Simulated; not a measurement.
# GdRe: one candidate of a structure search, part 2 of 3

Where does this trial cell of GdRe go when cell and atoms are let free?

DFT PBE, scalar-relativistic, plane waves, PAW. Earlier steps stand in the parts before.

### 4 Final relaxation

The end of the coarse run is made exact in the group found at a tolerance of 0.06 Å and reduced to its primitive cell.

input.yaml reads:

```yaml
crystal:
  lattice:
    - [0.0, 2.8863724008, 2.8863724008]
    - [2.8863724008, 0.0, 2.8863724008]
    - [2.8863724008, 2.8863724008, 0.0]
  atoms:
    - { symbol: Gd, position: [0.0, 0.0, 0.0], spin: 7.54 }
    - { symbol: Re, position: [0.5, 0.5, 0.5], spin: -1.7 }
basis:
  ecutwfc: 420
kpoints:
  mp_grid: { grid: [16, 16, 16] }
hamiltonian:
  xc: pbe
scf:
  occupations: { method: gaussian, width: 0.1 }
output:
  forces: true
  stress: true
  eigenvalues: true
  populations: true
magnetization:
  spin_polarized: true
relax:
  adjacent_minimum: "off"
  f_tol: 0.01
  max_steps: 80
  cell: { stress_tol: 0.05 }
```

On the command line:

```sh
$ dft run input.yaml --threads 1 --pin off --max-ram 2560MiB --backend cpu --events-out ev --progress --plain --runs-dir out
```

Log:

```text
Warning: RAYON_NUM_THREADS=1 ignored (pool sized by the plan → 1); use --threads N
Gd: projections on atomic orbitals take those of the free atom [Kr 4d10] 4f7 5s2 5p6 5d1 6s2, of charge +0.00 (hamiltonian.pseudopotentials.projection_atoms); the dataset's partial waves leave at most 2.5e-4 of an orbital's norm unspanned inside its sphere
Engine: dft, x86_64-unknown-linux-gnu
Pseudopotentials: kind: paw
Pseudopotential: Gd, paw, valence charge 18, recommended cutoff 420 eV (normal), Gd.paw
Pseudopotential: Re, paw, valence charge 15, recommended cutoff 420 eV (normal), Re.paw
Functional definition: PBE
  parameter kappa = 0.804
  parameter beta = 0.06672455060314922
  exchange = pbe_x(kappa = kappa, mu = beta*pi^2/3)
  correlation = pbe_c(beta = beta)
Crystal: 2 atoms, lattice volume = 48.094 Å³
Basis set: ecut = 420 eV, 941 PW (Γ), exchange–correlation on 60×60×60 points (8 copies of the dense FFT grid, shifted against one another)
Bands: 26, of which v1, the nominal top of the filled ones, is band 17 counted from 1 (16 counted from 0)
Symmetry: 48 space group operations
Space group: Fm-3m (ITA 225), of the structure as read, at distance tolerance 3.6e-5 Å
Magnetic group: BNS 225.116 (UNI 1618), of the structure as read, at distance tolerance 3.6e-5 Å
k-points: 145 of 4096
Non-local potential: Gd, projectors of the file, l = 0: 3, l = 1: 2, l = 2: 2, l = 3: 3
Non-local potential: Re, projectors of the file, l = 0: 3, l = 1: 2, l = 2: 2, l = 3: 1
PAW form: soft (Blöchl's): semilocal exchange-correlation on the pseudo side does not see the compensation charge
PAW one-centre angular grid: Gd, 590 points (default); XC on 64 Gauss nodes
PAW one-centre angular grid: Re, 590 points (default); XC on 64 Gauss nodes
Initial density: superposition of atomic densities (chi_scale 0.1, normalization cell)
Starting moments: Σ|m| = 9.24 μB on 2 of 2 sites
Initial wavefunctions: pseudopotential atomic-orbital guess
Functional: x = pbe(κ = 0.804, μ = 0.2195149727645171), c = pbe(β = 0.06672455060314922)
iter 1 solved again at ethr=1.32e-3 eV; its pass at ethr=3.10e-3 eV (dr2=4.37e-1 eV) is discarded
SCF iter   1: F=—  HF=-20197.121631 eV  |F-HF|=—  |Δ(HF+E_count)|=         —  Δρ=2.87e-2 (↑1.28e-2 ↓2.87e-2)  dr2=4.38e-1  dr2_m=5.61e-2  M=5.352 μB ∫|m|=8.351 μB  β_m=0.30  ethr=1.32e-3  ⟨swp⟩=1.1  Hψ=38266  notcnv=0
Mixer restart at iter 1: flushing history
preconditioner: auto → Kerker (q_TF=auto, 2.562 Å⁻¹)  [metal: Δε(μ)=0.008 eV  Ē_g=9.689 eV  σ=0.100 eV  W_gap=0.04  n_scr=14 (ndim 8)  ℏωp=25.7 eV  f_vac=0.000  D(μ)=2.78/eV (n_scr^D=26)]
spin=Collinear: Kerker preconditioning applied to the charge; magnetization (m = ρ↑ − ρ↓) channel mixes plain (no charge-response kernel on spin).
SCF iter   2: F=—  HF=-20197.250463 eV  |F-HF|=—  |Δ(HF+E_count)|=   1.29e-1  Δρ=2.26e-2 (↑9.30e-3 ↓2.26e-2)  dr2=2.29e-1  dr2_m=4.96e-2  M=5.335 μB ∫|m|=8.391 μB  β_m=0.65  ethr=1.32e-3  ⟨swp⟩=2.1  Hψ=11556  notcnv=0
SCF iter   3: F=—  HF=-20197.608176 eV  |F-HF|=—  |Δ(HF+E_count)|=         —  Δρ=1.32e-2 (↑4.25e-3 ↓1.32e-2)  dr2=1.77e-1  dr2_m=1.72e-2  M=5.130 μB ∫|m|=8.684 μB  β_m=0.65  ethr=6.95e-4  ⟨swp⟩=2.5  Hψ=15092  notcnv=0  defer=234
Mixer restart at iter 3: flushing history
SCF iter   4: F=—  HF=-20197.633153 eV  |F-HF|=—  |Δ(HF+E_count)|=   2.50e-2  Δρ=6.26e-3 (↑4.09e-3 ↓6.26e-3)  dr2=2.26e-2  dr2_m=9.28e-3  M=5.107 μB ∫|m|=8.753 μB  β_m=0.75  ethr=5.38e-4  ⟨swp⟩=2.8  Hψ=14642  notcnv=0  defer=234
SCF iter   5: F=—  HF=-20197.622910 eV  |F-HF|=—  |Δ(HF+E_count)|=   1.02e-2  Δρ=3.54e-3 (↑2.00e-3 ↓3.54e-3)  dr2=1.53e-2  dr2_m=9.30e-4  M=5.088 μB ∫|m|=8.788 μB  β_m=0.73  ethr=6.86e-5  ⟨swp⟩=2.4  Hψ=13559  notcnv=0  defer=245
SCF iter   6: F=—  HF=-20197.620865 eV  |F-HF|=—  |Δ(HF+E_count)|=   2.05e-3  Δρ=9.21e-4 (↑6.98e-4 ↓9.21e-4)  dr2=1.56e-3  dr2_m=1.60e-5  M=5.087 μB ∫|m|=8.813 μB  β_m=0.87  ethr=4.63e-5  ⟨swp⟩=2.0  Hψ=13893  notcnv=0  defer=296
SCF iter   7: F=—  HF=-20197.622684 eV  |F-HF|=—  |Δ(HF+E_count)|=   1.82e-3  Δρ=2.82e-4 (↑2.19e-4 ↓2.82e-4)  dr2=4.42e-5  dr2_m=1.93e-5  M=5.093 μB ∫|m|=8.803 μB  β_m=0.93  ethr=4.72e-6  ⟨swp⟩=2.1  Hψ=12910  notcnv=0  defer=267
SCF iter   8: F=—  HF=-20197.622710 eV  |F-HF|=—  |Δ(HF+E_count)|=   2.55e-5  Δρ=4.47e-5 (↑4.47e-5 ↓4.08e-5)  dr2=1.04e-6  dr2_m=4.41e-7  M=5.091 μB ∫|m|=8.806 μB  β_m=0.97  ethr=1.34e-7  ⟨swp⟩=2.1  Hψ=12054  notcnv=0  defer=265
SCF iter   9: F=—  HF=-20197.622710 eV  |F-HF|=—  |Δ(HF+E_count)|=   4.74e-7  Δρ=2.36e-5 (↑1.25e-5 ↓2.36e-5)  dr2=2.55e-7  dr2_m=1.22e-7  M=5.091 μB ∫|m|=8.806 μB  β_m=0.98  ethr=3.15e-9  ⟨swp⟩=2.3  Hψ=12168  notcnv=0  defer=268
SCF iter  10: F=—  HF=-20197.622710 eV  |F-HF|=—  |Δ(HF+E_count)|=   3.87e-8  Δρ=4.53e-6 (↑4.53e-6 ↓2.83e-6)  dr2=7.17e-9  dr2_m=4.29e-9  M=5.090 μB ∫|m|=8.807 μB  β_m=0.99  ethr=7.72e-10  ⟨swp⟩=2.1  Hψ=9574  notcnv=0  defer=268
iter 11 did not close the SCF: its close was put off until two iterations running show no level that it waits for move by more than its bar (scf_convergence_deferred on its scf_iter line)
SCF iter  11: F=-20197.622710 eV  HF=-20197.622710 eV  |F-HF|=3.50e-9  |Δ(HF+E_count)|=  7.57e-10  Δρ=1.42e-6 (↑1.00e-6 ↓1.42e-6)  dr2=4.38e-9  dr2_m=1.01e-10  M=5.090 μB ∫|m|=8.807 μB  β_m=1.00  ethr=2.17e-11  ⟨swp⟩=7.0  Hψ=28821  notcnv=0
iter 12 did not close the SCF: its close was put off until two iterations running show no level that it waits for move by more than its bar (scf_convergence_deferred on its scf_iter line)
SCF iter  12: F=-20197.622710 eV  HF=-20197.622710 eV  |F-HF|=1.82e-10  |Δ(HF+E_count)|=  2.95e-10  Δρ=4.21e-7 (↑1.20e-7 ↓4.21e-7)  dr2=2.19e-10  dr2_m=1.36e-11  M=5.090 μB ∫|m|=8.807 μB  β_m=1.00  ethr=1.33e-11  ⟨swp⟩=1.5  Hψ=17767  notcnv=0
SCF iter  13: F=-20197.622710 eV  HF=-20197.622710 eV  |F-HF|=1.82e-11  |Δ(HF+E_count)|=  1.46e-11  Δρ=7.69e-8 (↑6.13e-8 ↓7.69e-8)  dr2=1.73e-11  dr2_m=1.12e-13  M=5.090 μB ∫|m|=8.807 μB  ethr=1.00e-12  ⟨swp⟩=1.0  Hψ=17530  notcnv=0
SCF 1 converged in 13 iterations: F = -20197.622710 eV  dr2 = 1.73e-11
relax step   1: F+E_penalty+E_count = -20197.62271016 eV  Δ(F+E_penalty+E_count) = +0.000e0 eV  max|allowed force component| = 1.783e-28 eV/Å  Δτ_max = 0.0000 Å  P = +0.122 GPa  Ω = 48.094 Å³  (13 SCF iters, dr2 threshold 1.00e-7 eV, accepted)
Crystal: 2 atoms, lattice volume = 48.251 Å³
Initial density: handed on by an earlier stage of this run
Starting moments: Σ|m| = 9.24 μB on 2 of 2 sites; this step starts from the density that it was given
Initial wavefunctions: those handed on with the density
iter 1 solved again at ethr=1.02e-7 eV; its pass at ethr=3.10e-3 eV (dr2=3.38e-5 eV) is discarded
SCF iter   1: F=—  HF=-20197.622625 eV  |F-HF|=—  |Δ(HF+E_count)|=         —  Δρ=5.81e-4 (↑2.99e-4 ↓5.81e-4)  dr2=4.16e-5  dr2_m=8.22e-5  M=5.084 μB ∫|m|=8.816 μB  β_m=0.65  ethr=1.02e-7  ⟨swp⟩=2.0  Hψ=35218  notcnv=0
preconditioner: auto → Kerker (q_TF=auto, 2.561 Å⁻¹)  [metal: Δε(μ)=0.009 eV  Ē_g=9.898 eV  σ=0.100 eV  W_gap=0.05  n_scr=14 (ndim 8)  ℏωp=25.6 eV  f_vac=0.000  D(μ)=2.31/eV (n_scr^D=14)]
spin=Collinear: Kerker preconditioning applied to the charge; magnetization (m = ρ↑ − ρ↓) channel mixes plain (no charge-response kernel on spin).
SCF iter   2: F=—  HF=-20197.622643 eV  |F-HF|=—  |Δ(HF+E_count)|=   1.80e-5  Δρ=2.17e-4 (↑2.09e-4 ↓2.17e-4)  dr2=2.36e-6  dr2_m=1.95e-5  M=5.084 μB ∫|m|=8.817 μB  β_m=0.57  ethr=1.02e-7  ⟨swp⟩=2.2  Hψ=11482  notcnv=0
SCF iter   3: F=—  HF=-20197.622648 eV  |F-HF|=—  |Δ(HF+E_count)|=   4.77e-6  Δρ=1.13e-4 (↑7.17e-5 ↓1.13e-4)  dr2=1.41e-6  dr2_m=3.57e-6  M=5.084 μB ∫|m|=8.818 μB  β_m=0.63  ethr=7.15e-9  ⟨swp⟩=2.1  Hψ=11992  notcnv=0
SCF iter   4: F=—  HF=-20197.622652 eV  |F-HF|=—  |Δ(HF+E_count)|=   4.26e-6  Δρ=2.37e-5 (↑2.37e-5 ↓1.44e-5)  dr2=7.37e-7  dr2_m=5.46e-8  M=5.085 μB ∫|m|=8.818 μB  β_m=0.81  ethr=4.27e-9  ⟨swp⟩=2.0  Hψ=11365  notcnv=0
SCF iter   5: F=—  HF=-20197.622654 eV  |F-HF|=—  |Δ(HF+E_count)|=   2.10e-6  Δρ=9.75e-6 (↑9.73e-6 ↓9.75e-6)  dr2=2.93e-7  dr2_m=3.93e-9  M=5.085 μB ∫|m|=8.818 μB  β_m=0.91  ethr=2.23e-9  ⟨swp⟩=2.2  Hψ=12028  notcnv=0
SCF iter   6: F=—  HF=-20197.622654 eV  |F-HF|=—  |Δ(HF+E_count)|=   1.59e-8  Δρ=1.77e-6 (↑1.63e-6 ↓1.77e-6)  dr2=5.25e-9  dr2_m=6.88e-11  M=5.085 μB ∫|m|=8.818 μB  β_m=0.95  ethr=8.87e-10  ⟨swp⟩=2.5  Hψ=9926  notcnv=0
SCF iter   7: F=—  HF=-20197.622654 eV  |F-HF|=—  |Δ(HF+E_count)|=   2.09e-8  Δρ=2.05e-6 (↑8.26e-7 ↓2.05e-6)  dr2=5.78e-9  dr2_m=3.03e-10  M=5.085 μB ∫|m|=8.818 μB  β_m=0.95  ethr=1.59e-11  ⟨swp⟩=2.6  Hψ=12281  notcnv=0
SCF iter   8: F=—  HF=-20197.622654 eV  |F-HF|=—  |Δ(HF+E_count)|=   1.23e-8  Δρ=1.52e-6 (↑4.96e-7 ↓1.52e-6)  dr2=2.87e-9  dr2_m=2.12e-10  M=5.085 μB ∫|m|=8.818 μB  β_m=0.98  ethr=1.59e-11  ⟨swp⟩=2.1  Hψ=9560  notcnv=0
SCF iter   9: F=-20197.622654 eV  HF=-20197.622654 eV  |F-HF|=1.35e-9  |Δ(HF+E_count)|=   4.94e-9  Δρ=8.68e-7 (↑4.28e-7 ↓8.68e-7)  dr2=1.54e-9  dr2_m=2.66e-11  M=5.085 μB ∫|m|=8.818 μB  ethr=8.71e-12  ⟨swp⟩=2.3  Hψ=25343  notcnv=0
SCF 2 converged in 9 iterations: F = -20197.622654 eV  dr2 = 1.54e-9
relax step   2: F+E_penalty+E_count = -20197.62265430 eV  Δ(F+E_penalty+E_count) = +5.586e-5 eV  max|allowed force component| = 1.722e-29 eV/Å  Δτ_max = 0.0000 Å  P = -0.112 GPa  Ω = 48.251 Å³  energy of the carried Pulay correction = -6.086e-5 eV  (9 SCF iters, dr2 threshold 3.75e-8 eV, accepted)
Crystal: 2 atoms, lattice volume = 48.176 Å³
iter 1 solved again at ethr=2.34e-8 eV; its pass at ethr=3.10e-3 eV (dr2=7.71e-6 eV) is discarded
SCF iter   1: F=—  HF=-20197.622703 eV  |F-HF|=—  |Δ(HF+E_count)|=         —  Δρ=2.77e-4 (↑1.43e-4 ↓2.77e-4)  dr2=9.44e-6  dr2_m=1.87e-5  M=5.088 μB ∫|m|=8.813 μB  β_m=0.65  ethr=2.34e-8  ⟨swp⟩=2.0  Hψ=35174  notcnv=0
preconditioner: auto → Kerker (q_TF=auto, 2.562 Å⁻¹)  [metal: Δε(μ)=0.004 eV  Ē_g=9.901 eV  σ=0.100 eV  W_gap=0.02  n_scr=14 (ndim 8)  ℏωp=25.7 eV  f_vac=0.000  D(μ)=2.32/eV (n_scr^D=14)]
spin=Collinear: Kerker preconditioning applied to the charge; magnetization (m = ρ↑ − ρ↓) channel mixes plain (no charge-response kernel on spin).
SCF iter   2: F=—  HF=-20197.622707 eV  |F-HF|=—  |Δ(HF+E_count)|=   4.06e-6  Δρ=1.04e-4 (↑1.00e-4 ↓1.04e-4)  dr2=5.44e-7  dr2_m=4.45e-6  M=5.088 μB ∫|m|=8.813 μB  β_m=0.57  ethr=2.34e-8  ⟨swp⟩=2.2  Hψ=11493  notcnv=0
SCF iter   3: F=—  HF=-20197.622708 eV  |F-HF|=—  |Δ(HF+E_count)|=   1.07e-6  Δρ=5.39e-5 (↑3.41e-5 ↓5.39e-5)  dr2=3.17e-7  dr2_m=8.09e-7  M=5.088 μB ∫|m|=8.813 μB  β_m=0.63  ethr=1.65e-9  ⟨swp⟩=2.1  Hψ=11952  notcnv=0
SCF iter   4: F=—  HF=-20197.622709 eV  |F-HF|=—  |Δ(HF+E_count)|=   9.58e-7  Δρ=1.12e-5 (↑1.12e-5 ↓6.90e-6)  dr2=1.65e-7  dr2_m=1.23e-8  M=5.088 μB ∫|m|=8.813 μB  β_m=0.81  ethr=9.60e-10  ⟨swp⟩=2.0  Hψ=11363  notcnv=0
SCF iter   5: F=—  HF=-20197.622710 eV  |F-HF|=—  |Δ(HF+E_count)|=   4.76e-7  Δρ=4.67e-6 (↑4.63e-6 ↓4.67e-6)  dr2=6.64e-8  dr2_m=9.02e-10  M=5.088 μB ∫|m|=8.813 μB  β_m=0.91  ethr=4.99e-10  ⟨swp⟩=2.2  Hψ=12062  notcnv=0
SCF iter   6: F=—  HF=-20197.622710 eV  |F-HF|=—  |Δ(HF+E_count)|=   4.97e-9  Δρ=8.50e-7 (↑7.77e-7 ↓8.50e-7)  dr2=1.22e-9  dr2_m=1.76e-11  M=5.088 μB ∫|m|=8.813 μB  β_m=0.95  ethr=2.01e-10  ⟨swp⟩=2.5  Hψ=9933  notcnv=0
SCF iter   7: F=—  HF=-20197.622710 eV  |F-HF|=—  |Δ(HF+E_count)|=   4.45e-9  Δρ=9.69e-7 (↑3.93e-7 ↓9.69e-7)  dr2=1.30e-9  dr2_m=6.71e-11  M=5.088 μB ∫|m|=8.813 μB  β_m=0.98  ethr=3.70e-12  ⟨swp⟩=2.5  Hψ=11916  notcnv=0
SCF iter   8: F=-20197.622710 eV  HF=-20197.622710 eV  |F-HF|=1.52e-8  |Δ(HF+E_count)|=   6.25e-9  Δρ=3.01e-6 (↑1.19e-6 ↓3.01e-6)  dr2=1.65e-8  dr2_m=4.69e-10  M=5.088 μB ∫|m|=8.813 μB  ethr=3.70e-12  ⟨swp⟩=1.9  Hψ=19672  notcnv=0
SCF 3 converged in 8 iterations: F = -20197.622710 eV  dr2 = 1.65e-8
relax step   3: F+E_penalty+E_count = -20197.62270964 eV  Δ(F+E_penalty+E_count) = -5.535e-5 eV  max|allowed force component| = 1.388e-28 eV/Å  Δτ_max = 0.0000 Å  P = -0.000 GPa  Ω = 48.176 Å³  energy of the carried Pulay correction = -3.181e-5 eV  (8 SCF iters, dr2 threshold 3.12e-8 eV, accepted)
Initial wavefunctions: pseudopotential atomic-orbital guess (no wavefunctions were taken with the density)
iter 1 solved again at ethr=6.74e-9 eV; its pass at ethr=3.10e-3 eV (dr2=2.22e-6 eV) is discarded
SCF iter   1: F=—  HF=-20197.622736 eV  |F-HF|=—  |Δ(HF+E_count)|=         —  Δρ=1.95e-6 (↑1.65e-6 ↓1.95e-6)  dr2=1.76e-9  dr2_m=3.48e-10  M=5.088 μB ∫|m|=8.813 μB  β_m=0.65  ethr=6.74e-9  ⟨swp⟩=4.1  Hψ=55916  notcnv=0
spin=Collinear: Kerker preconditioning applied to the charge; magnetization (m = ρ↑ − ρ↓) channel mixes plain (no charge-response kernel on spin).
SCF iter   2: F=—  HF=-20197.622736 eV  |F-HF|=—  |Δ(HF+E_count)|=   3.74e-9  Δρ=8.94e-7 (↑6.50e-7 ↓8.94e-7)  dr2=5.99e-10  dr2_m=8.18e-11  M=5.088 μB ∫|m|=8.813 μB  β_m=0.65  ethr=5.35e-12  ⟨swp⟩=2.8  Hψ=13818  notcnv=0
SCF iter   3: F=—  HF=-20197.622736 eV  |F-HF|=—  |Δ(HF+E_count)|=  4.62e-10  Δρ=3.66e-7 (↑1.92e-7 ↓3.66e-7)  dr2=2.42e-10  dr2_m=7.37e-12  M=5.088 μB ∫|m|=8.813 μB  β_m=0.69  ethr=1.82e-12  ⟨swp⟩=2.0  Hψ=11363  notcnv=0
SCF iter   4: F=—  HF=-20197.622736 eV  |F-HF|=—  |Δ(HF+E_count)|=    0.00e0  Δρ=2.39e-7 (↑1.80e-7 ↓2.39e-7)  dr2=5.55e-11  dr2_m=5.24e-12  M=5.088 μB ∫|m|=8.813 μB  β_m=0.78  ethr=1.00e-12  ⟨swp⟩=2.2  Hψ=10533  notcnv=0
SCF iter   5: F=—  HF=-20197.622736 eV  |F-HF|=—  |Δ(HF+E_count)|=  4.73e-11  Δρ=7.26e-8 (↑3.29e-8 ↓7.26e-8)  dr2=3.72e-12  dr2_m=4.12e-13  M=5.088 μB ∫|m|=8.813 μB  β_m=0.81  ethr=1.00e-12  ⟨swp⟩=2.0  Hψ=8876  notcnv=0
SCF iter   6: F=—  HF=-20197.622736 eV  |F-HF|=—  |Δ(HF+E_count)|=  2.55e-11  Δρ=5.33e-8 (↑1.93e-8 ↓5.33e-8)  dr2=2.80e-12  dr2_m=2.50e-13  M=5.088 μB ∫|m|=8.813 μB  β_m=0.90  ethr=1.00e-12  ⟨swp⟩=1.0  Hψ=7540  notcnv=0
SCF iter   7: F=-20197.622736 eV  HF=-20197.622736 eV  |F-HF|=0.00e0  |Δ(HF+E_count)|=  1.09e-11  Δρ=1.70e-8 (↑7.49e-9 ↓1.70e-8)  dr2=3.58e-13  dr2_m=1.69e-14  M=5.088 μB ∫|m|=8.813 μB  ethr=1.00e-12  ⟨swp⟩=5.0  Hψ=31069  notcnv=0
SCF 4 converged in 7 iterations: F = -20197.622736 eV  dr2 = 3.58e-13
relax step   4: F+E_penalty+E_count = -20197.62273615 eV  Δ(F+E_penalty+E_count) = -2.650e-5 eV  max|allowed force component| = 8.454e-29 eV/Å  Δτ_max = 0.0000 Å  P = +0.000 GPa  Ω = 48.176 Å³  stress off target by 3.91e-6 GPa  SCF on the basis re-selected at this cell (its energy is not comparable with the rows above)  (7 SCF iters)
basis re-selected at this cell: Δ(F+E_penalty+E_count) = -2.650e-5 eV, ΔP = +0.000 GPa vs the last step (what re-selecting the basis moved, of the pressure what is left beyond the Pulay correction that the steps carried, after the strain that the cell walked since its last selection, with what the two solves' SCF thresholds leave and, on support functions, any second-order correction that the steps lacked; it is no measure of the basis error at this ecutwfc). This SCF's stress stands 3.91e-6 GPa from its target on what of the cell is left free (relax.cell.stress_tol is 5.00e-2 GPa) and its largest allowed force component is 8.45e-29 eV/Å (relax.f_tol is 1.00e-2 eV/Å): within both
SCF converged after 7 iterations
Magnetization: 5.0876 μB (19.0438 up, 13.9562 down)
Absolute magnetization: 8.8126 μB (∫|ρ↑−ρ↓|, with the PAW one-centre terms)
Spin contamination: 1.7263 ħ² per cell (⟨S²⟩ above its minimum at these occupations)
Per-site moments (μB) at R_I (Å): [(6.859019512082811, 1.1913067512374405), (-1.6032583159966562, 1.1913067512374405)]
Free energy (F): -20197.622736 eV
Harris-Foulkes:  -20197.622736 eV  (|F-HF|=0.00e0)
Internal energy: -20197.611141 eV  (E = F + TS)
E sigma→0 (E₀):  -20197.616939 eV
Entropy (-TS):   -0.011595 eV (-5.798 meV/atom)
Fermi energy:    14.753055 eV
--- Per-component energies (eV) ---
  E_band       = -158.366950
  E_kinetic    = 944.310609
  E_local      = -3097.665285  (includes V_loc(G=0)·N_el)
  E_nonlocal   = 345.136902
  E_hartree    = 1227.071137
  E_xc         = -635.029266
  E_vxc        = -554.420005  (∫ρ·V_xc dr)
  E_paw        = -15110.374386  (= ΣΔE_a)
  E_vpaw       = -249.871391  (= ΣTr[D̂ρ^β])
  E_aug_tail   = -0.000073  (compensation charges beyond the density's cutoff)
  E_ewald      = -3871.060779
  E_smearing   = -0.011595  (= −TS)
  E_closure    = 0.000000  (closes the sum)
  Σ components = -20197.622736   (vs F -20197.622736, Δ=0.00e0)
--- Forces (eV/Å), atoms counted from 1 ---
  atom   1  Gd    -0.00000000     0.00000000    -0.00000000
  atom   2  Re     0.00000000    -0.00000000    -0.00000000
  max |Σ_I F_I| component: 1.51e-28 eV/Å
--- Stress (GPa, compression-positive) ---
        0.000004      -0.000000       0.000000
        0.000000       0.000004       0.000000
        0.000000       0.000000       0.000004
  P = ⅓ Tr σ = 0.0000 GPa (0.000 kbar)
--- Band table (eV; the first three rows and the last of 290) ---
  k-point 0 ↑: bands = ["-63.6889", "-28.9449", "-25.5201", "-25.5201", "-25.5201", "-6.3649", "-6.3649", "-6.3649", "9.3629", "11.4588", "11.5068", "11.5068", "11.5068", "11.5550", "11.5550", "11.5550", "13.0189", "13.0189", "13.2701", "13.2701", "13.2701", "20.8979", "20.8979", "20.8979", "22.3107", "23.4541"]
  k-point 1 ↑: bands = ["-63.6889", "-28.9452", "-25.5201", "-25.5201", "-25.5195", "-6.3761", "-6.3681", "-6.3681", "9.4473", "11.4588", "11.5038", "11.5038", "11.5041", "11.5481", "11.5481", "11.5551", "13.0734", "13.0734", "13.2703", "13.3252", "13.3252", "20.7003", "20.8182", "20.8182", "22.4934", "22.9595"]
  k-point 2 ↑: bands = ["-63.6888", "-28.9459", "-25.5202", "-25.5202", "-25.5178", "-6.4079", "-6.3774", "-6.3774", "9.6963", "11.4579", "11.4959", "11.4959", "11.4982", "11.5304", "11.5304", "11.5555", "13.2342", "13.2342", "13.2742", "13.4859", "13.4859", "20.1982", "20.5603", "20.5603", "22.1216", "22.1216"]
  k-point 144 ↓: bands = ["-64.4384", "-26.5628", "-26.5240", "-26.5240", "-25.8591", "-4.3402", "-4.3389", "-4.3389", "12.6723", "12.7568", "12.7568", "13.1255", "14.3482", "14.8267", "16.2749", "16.4921", "16.4921", "16.6566", "16.6566", "16.7184", "16.8890", "17.3966", "17.9979", "17.9979", "21.0929", "21.5605"]
--- Relaxed structure (3 steps of the walk, 3 accepted, 1 SCFs on fresh bases) ---
  F+E_penalty+E_count = -20197.62273615 eV   max|allowed force component| = 8.454e-29 eV/Å   (the final SCF, on the basis selected at the relaxed cell)
  cell:  # Å, volume = 48.1758 Å³
    - [2.547686016447795e-35, 2.8880163666362195, 2.8880163666362195]
    - [2.8880163666362195, 1.3853042714434886e-34, 2.8880163666362195]
    - [2.8880163666362195, 2.8880163666362195, -1.4330733842518854e-35]
  atoms:
    - { symbol: Gd, position: [-5.28239023793096e-35, 1.3901026941853312e-35, 5.838431315604537e-35] }
    - { symbol: Re, position: [0.49999999999999994, 0.49999999999999994, 0.49999999999999994] }
--- Löwdin populations: 2 sites ---
  site symbol       q [e]    m [muB]
     0     Gd     18.1058     7.0920
     1     Re     14.8264    -1.9993
  spilling = 0.002054 (of n_electrons = 33.000000)
```

Wall time 61 s (1 thread of Intel Xeon Platinum 8488C (Sapphire Rapids), shared host); peak memory 0.64 GiB.

The steps of the relaxation:

```
step  energy from step 1 (eV/cell)  largest force component (eV/Å)  pressure (GPa)  volume (Å³)
   1                        0.0000                          0.0000            0.12        48.09
   2                        0.0001                          0.0000           -0.11        48.25
   3                        0.0000                          0.0000            0.00        48.18
   4                        0.0000                          0.0000            0.00        48.18
```

Step 1 is the start. Step 4 repeats the geometry before it on a plane-wave basis chosen anew for that cell, so its energy need not be comparable with the rows above.

Lengths and angles in the start's conventional setting:

|  | before | after | change |
| --- | --- | --- | --- |
| a (Å) | 5.773 | 5.776 | +0.1 % |
| b (Å) | 5.773 | 5.776 | +0.1 % |
| c (Å) | 5.773 | 5.776 | +0.1 % |
| volume (Å³/atom) | 24.05 | 24.09 | +0.2 % |
| shortest distance (Å) | 2.886 | 2.888 | +0.1 % |
| space group (0.01 Å) | Fm-3m | Fm-3m | same |

The run keeps the 48 symmetry operations of the start, so it could not have lowered the symmetry.

By site:

```
atom  moment in the atom's sphere (μB)  Löwdin electrons
 Gd1                              6.86             18.11
 Re2                             -1.60             14.83
```

(Part 2 of 3 ends here.)
